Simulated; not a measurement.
# ZnS: random displacements, part 2 of 2

Aim: for ZnS, see what random moves of the atoms cost.

DFT r2SCAN, scalar-relativistic, plane waves, PAW. Earlier steps stand in the parts before.

## (8) rms move = 0.053 Å

File input.yaml:

```yaml
crystal:
  lattice:
    - [3.7750466792, 0.013874306, 0.0107624743]
    - [-1.8755078381, 3.3498036977, -0.0135533251]
    - [0.0176051657, -0.0154358442, 6.1532718826]
  atoms:
    - { symbol: Zn, position: [0.3343043006, 0.6674855184, 0.0051766461] }
    - { symbol: Zn, position: [0.681523657, 0.341435906, 0.5013527849] }
    - { symbol: S, position: [0.3309873846, 0.6612063387, 0.38920434] }
    - { symbol: S, position: [0.6531846578, 0.329872237, 0.874266229] }
basis:
  ecutwfc: 500
kpoints:
  mp_grid: { grid: [6, 6, 4] }
hamiltonian:
  xc: r2scan
scf:
  occupations: { method: gaussian, width: 0.05 }
output:
  forces: true
  stress: true
  eigenvalues: true
```

On the command line:

```console
> dft run input.yaml --threads 2 --pin off --max-ram 5120MiB --backend cpu --events-out ev --progress --plain --runs-dir out
```

Standard output, shortened:

```text
Warning: RAYON_NUM_THREADS=2 ignored (pool sized by the plan → 2); use --threads N
[...]
Pseudopotentials: kind: paw
Pseudopotential: Zn, paw, valence charge 12, recommended cutoff 500 eV (meta_gga), Zn.paw
Pseudopotential: S, paw, valence charge 6, recommended cutoff 500 eV (meta_gga), S.paw
Functional definition: r2SCAN
[...]
Crystal: 4 atoms, lattice volume = 77.971 Å³
Basis set: ecut = 500 eV, 1973 PW (Γ), exchange–correlation on 120×120×180 points (64 copies of the dense FFT grid, shifted against one another)
Bands: 22, of which v1, the nominal top of the filled ones, is band 18 counted from 1 (17 counted from 0)
Symmetry: 1 space group operations
Space group: P1 (ITA 1), of the structure as read, at distance tolerance 4.3e-5 Å
k-points: 76 of 144 (time reversal used)
[...]
SCF iter   1: F=—  HF=-8466.819034 eV  |F-HF|=—  |Δ(HF+E_count)|=         —  Δρ=1.56e-2  dr2=9.34e-2  dr2_τ=1.39e-2  ethr=1.77e-3  ⟨swp⟩=5.8  Hψ=7931  notcnv=0
[...]
SCF iter   8: F=-8466.816938 eV  HF=-8466.816938 eV  |F-HF|=3.82e-11  |Δ(HF+E_count)|=   4.43e-7  Δρ=8.04e-6  dr2=4.86e-8  dr2_τ=9.33e-10  ethr=2.78e-10  ⟨swp⟩=5.9  Hψ=8493  notcnv=0
[...]
SCF converged after 8 iterations
Free energy (F): -8466.816938 eV
[...]
E sigma→0 (E₀):  -8466.816938 eV
Fermi energy:    7.099761 eV
[...]
--- Forces (eV/Å), atoms counted from 1 ---
  atom   1  Zn    -0.30957580     0.06574147     0.02663786
  atom   2  Zn    -0.29985685    -0.39614543     0.04114694
  atom   3  S      0.25212188     0.45043381    -0.63126986
  atom   4  S      0.35730993    -0.12003420     0.56347901
[...]
--- Stress (GPa, compression-positive) ---
        2.083126      -0.437502      -0.961512
       -0.437502      -1.736446      -0.255283
       -0.961512      -0.255283       1.812745
  P = ⅓ Tr σ = 0.7198 GPa (7.198 kbar)
--- Band table (eV; the first three rows and the last of 76) ---
[... band rows left out ...]
[...]
```

Run time: 18 s. Hardware: 2 threads of Intel Xeon Platinum 8259CL at 2.50GHz (Skylake/Cascade Lake), shared host; peak memory 0.6 GiB.

## (9) At rms move = 0.110 Å

File input.yaml:

```yaml
crystal:
  lattice:
    - [3.7996099671, 0.077935365, 0.011611281]
    - [-1.8323109776, 3.2186922567, 0.0165154556]
    - [0.0189936365, 0.0421611913, 6.1813907853]
  atoms:
    - { symbol: Zn, position: [0.3367851809, 0.6687367315, 0.020368229] }
    - { symbol: Zn, position: [0.6693831759, 0.3391703032, 0.4871756043] }
    - { symbol: S, position: [0.2998350907, 0.6410830328, 0.3753257502] }
    - { symbol: S, position: [0.6939965525, 0.3510099325, 0.8871304165] }
basis:
  ecutwfc: 500
kpoints:
  mp_grid: { grid: [6, 6, 4] }
hamiltonian:
  xc: r2scan
scf:
  occupations: { method: gaussian, width: 0.05 }
output:
  forces: true
  stress: true
  eigenvalues: true
```

On the command line:

```console
> dft run input.yaml --threads 2 --pin off --max-ram 5120MiB --backend cpu --events-out ev --progress --plain --runs-dir out
```

Standard output, shortened:

```text
[...]
SCF converged after 8 iterations
Free energy (F): -8466.659741 eV
[...]
E sigma→0 (E₀):  -8466.659741 eV
Fermi energy:    7.433019 eV
[...]
--- Forces (eV/Å), atoms counted from 1 ---
  atom   1  Zn     0.17044305     0.20027219    -1.26383359
  atom   2  Zn    -0.43738772    -0.63730800     1.03369787
  atom   3  S      0.50056286     0.71975769     0.85269363
  atom   4  S     -0.23361816    -0.28271939    -0.62257384
[...]
--- Stress (GPa, compression-positive) ---
        4.153316      -0.217966      -0.768805
       -0.217966       0.845738      -1.039753
       -0.768805      -1.039753       3.791967
  P = ⅓ Tr σ = 2.9303 GPa (29.303 kbar)
--- Band table (eV; the first three rows and the last of 76) ---
  k-point 0: bands = ["-8.1931", "-6.8258", "-1.0279", "-0.8991", "-0.7995", "-0.4699", "-0.4162", "-0.3499", "-0.3254", "-0.0257", "-0.0143", "0.0459", "0.4183", "4.5860", "5.1590", "5.8830", "5.9125", "6.1270", "8.7391", "9.5835", "12.4611", "12.8325"]
[...]
```

It took 18 s on 2 threads of Intel Xeon Platinum 8259CL at 2.50GHz (Skylake/Cascade Lake), shared host; peak memory 0.61 GiB.

## (10) At rms move = 0.298 Å

File input.yaml:

```yaml
crystal:
  lattice:
    - [3.8158853209, 0.010658167, -0.015303138]
    - [-1.8987124171, 3.3300196771, -0.0247436858]
    - [-0.0250327455, -0.061189761, 6.2527455754]
  atoms:
    - { symbol: Zn, position: [0.4067359129, 0.6992830596, -0.0238617276] }
    - { symbol: Zn, position: [0.5662099631, 0.227920723, 0.5091317696] }
    - { symbol: S, position: [0.3676097395, 0.7316385868, 0.3635935773] }
    - { symbol: S, position: [0.6594443844, 0.3411576306, 0.9211363807] }
basis:
  ecutwfc: 500
kpoints:
  mp_grid: { grid: [6, 6, 4] }
hamiltonian:
  xc: r2scan
scf:
  occupations: { method: gaussian, width: 0.05 }
output:
  forces: true
  stress: true
  eigenvalues: true
```

On the command line:

```console
> dft run input.yaml --threads 2 --pin off --max-ram 5120MiB --backend cpu --events-out ev --progress --plain --runs-dir out
```

Standard output, shortened:

```text
[...]
SCF converged after 8 iterations
Free energy (F): -8464.723665 eV
[...]
E sigma→0 (E₀):  -8464.723665 eV
Fermi energy:    6.893188 eV
[...]
--- Forces (eV/Å), atoms counted from 1 ---
  atom   1  Zn    -2.37063600     0.40232234     1.22223694
  atom   2  Zn    -0.71901103     6.77061054     3.10024093
  atom   3  S      0.79319493    -6.78430564    -1.98722757
  atom   4  S      2.29648137    -0.38865838    -2.33530641
[...]
--- Stress (GPa, compression-positive) ---
        3.698556      -6.875717      -3.288432
       -6.875717      23.432453      10.990242
       -3.288432      10.990241       2.527938
  P = ⅓ Tr σ = 9.8863 GPa (98.863 kbar)
--- Band table (eV; the first three rows and the last of 76) ---
  k-point 0: bands = ["-8.6342", "-7.5152", "-1.8608", "-1.6940", "-1.6005", "-1.4423", "-1.2873", "-1.0517", "-1.0031", "-0.9277", "-0.8739", "-0.7327", "0.4719", "3.8330", "4.7972", "4.9937", "5.5971", "5.7356", "8.0205", "8.8481", "11.7044", "12.3060"]
[...]
```

Wall time 19 s (2 threads of Intel Xeon Platinum 8259CL at 2.50GHz (Skylake/Cascade Lake), shared host); peak memory 0.61 GiB.

## (11) At rms move = 0.186 Å

File input.yaml:

```yaml
crystal:
  lattice:
    - [3.8109987816, 0.0, 0.0]
    - [-1.9054993908, 3.3004217586, 0.0]
    - [0.0, 0.0, 6.234]
  atoms:
    - { symbol: Zn, position: [0.2911777674, 0.6094822315, -0.0325288048] }
    - { symbol: Zn, position: [0.6481658442, 0.3541644095, 0.5091178658] }
    - { symbol: S, position: [0.3657060792, 0.7025881067, 0.3966172751] }
    - { symbol: S, position: [0.6949503091, 0.3337652523, 0.896793664] }
basis:
  ecutwfc: 500
kpoints:
  mp_grid: { grid: [6, 6, 4] }
hamiltonian:
  xc: r2scan
scf:
  occupations: { method: gaussian, width: 0.05 }
output:
  forces: true
  stress: true
  eigenvalues: true
```

On the command line:

```console
> dft run input.yaml --threads 2 --pin off --max-ram 5120MiB --backend cpu --events-out ev --progress --plain --runs-dir out
```

Standard output, shortened:

```text
Warning: RAYON_NUM_THREADS=2 ignored (pool sized by the plan → 2); use --threads N
[...]
[... 4 set-up lines as earlier in the session ...]
[...]
Crystal: 4 atoms, lattice volume = 78.411 Å³
Basis set: ecut = 500 eV, 1973 PW (Γ), exchange–correlation on 120×120×192 points (64 copies of the dense FFT grid, shifted against one another)
Bands: 22, of which v1, the nominal top of the filled ones, is band 18 counted from 1 (17 counted from 0)
[... 2 set-up lines as earlier in the session ...]
k-points: 76 of 144 (time reversal used)
[...]
SCF iter   1: F=—  HF=-8466.148137 eV  |F-HF|=—  |Δ(HF+E_count)|=         —  Δρ=1.53e-2  dr2=8.97e-2  dr2_τ=1.81e-2  ethr=1.77e-3  ⟨swp⟩=6.4  Hψ=8709  notcnv=0
[...]
SCF iter   8: F=-8466.147428 eV  HF=-8466.147428 eV  |F-HF|=9.56e-9  |Δ(HF+E_count)|=   2.97e-7  Δρ=6.28e-6  dr2=2.87e-8  dr2_τ=5.79e-10  ethr=2.78e-10  ⟨swp⟩=3.2  Hψ=7609  notcnv=0
[...]
SCF converged after 8 iterations
Free energy (F): -8466.147428 eV
[...]
E sigma→0 (E₀):  -8466.147428 eV
Fermi energy:    7.063011 eV
[...]
--- Forces (eV/Å), atoms counted from 1 ---
  atom   1  Zn     2.80377708     2.00594194     1.58227017
  atom   2  Zn     1.02842757     0.07708540     0.10972497
  atom   3  S     -0.96149834    -0.24859386    -0.69040636
  atom   4  S     -2.87067285    -1.83441121    -1.00158460
[...]
--- Stress (GPa, compression-positive) ---
       10.022500       2.951957       3.297505
        2.951957       3.008261       1.382298
        3.297505       1.382298      -1.151887
  P = ⅓ Tr σ = 3.9596 GPa (39.596 kbar)
--- Band table (eV; the first three rows and the last of 76) ---
[... band rows left out ...]
[...]
```

Run time: 19 s. Hardware: 2 threads of Intel Xeon Platinum 8259CL at 2.50GHz (Skylake/Cascade Lake), shared host; peak memory 0.61 GiB.

## (12) All points together

Collected from the runs (energy zero: the undisturbed cell):

```csv
rms move (Å),ΔE (meV/atom),largest force (eV/Å),shortest distance (Å),pressure (GPa),gap on the mesh (eV)
0.000,0.0,0.32,2.31,0.1,2.82
0.032,178.5,2.99,2.04,7.6,2.41
0.053,12.5,0.82,2.25,0.7,2.78
0.082,52.9,1.11,2.23,0.6,2.73
0.110,51.8,1.29,2.20,2.9,2.61
0.186,179.8,3.79,2.02,4.0,2.48
0.262,658.1,14.06,1.77,13.1,2.38
0.298,535.8,7.48,1.88,9.9,2.25
0.462,474.4,4.80,1.97,10.0,2.20
```

## (13) Outcome

This closing draws on all 2 parts.

| quantity | value |
| --- | --- |
| costliest cell | 658.1 meV/atom at an rms move of 0.262 Å |

In words: The cost runs from 12.5 to 658.1 meV/atom. Energy over the square of the rms move lies between 2.2 and 170.1 eV/Å² per atom; a harmonic solid under isotropic random moves would keep it roughly constant, while strain and close contacts change it. The gap on the mesh stays between 2.20 and 2.82 eV.
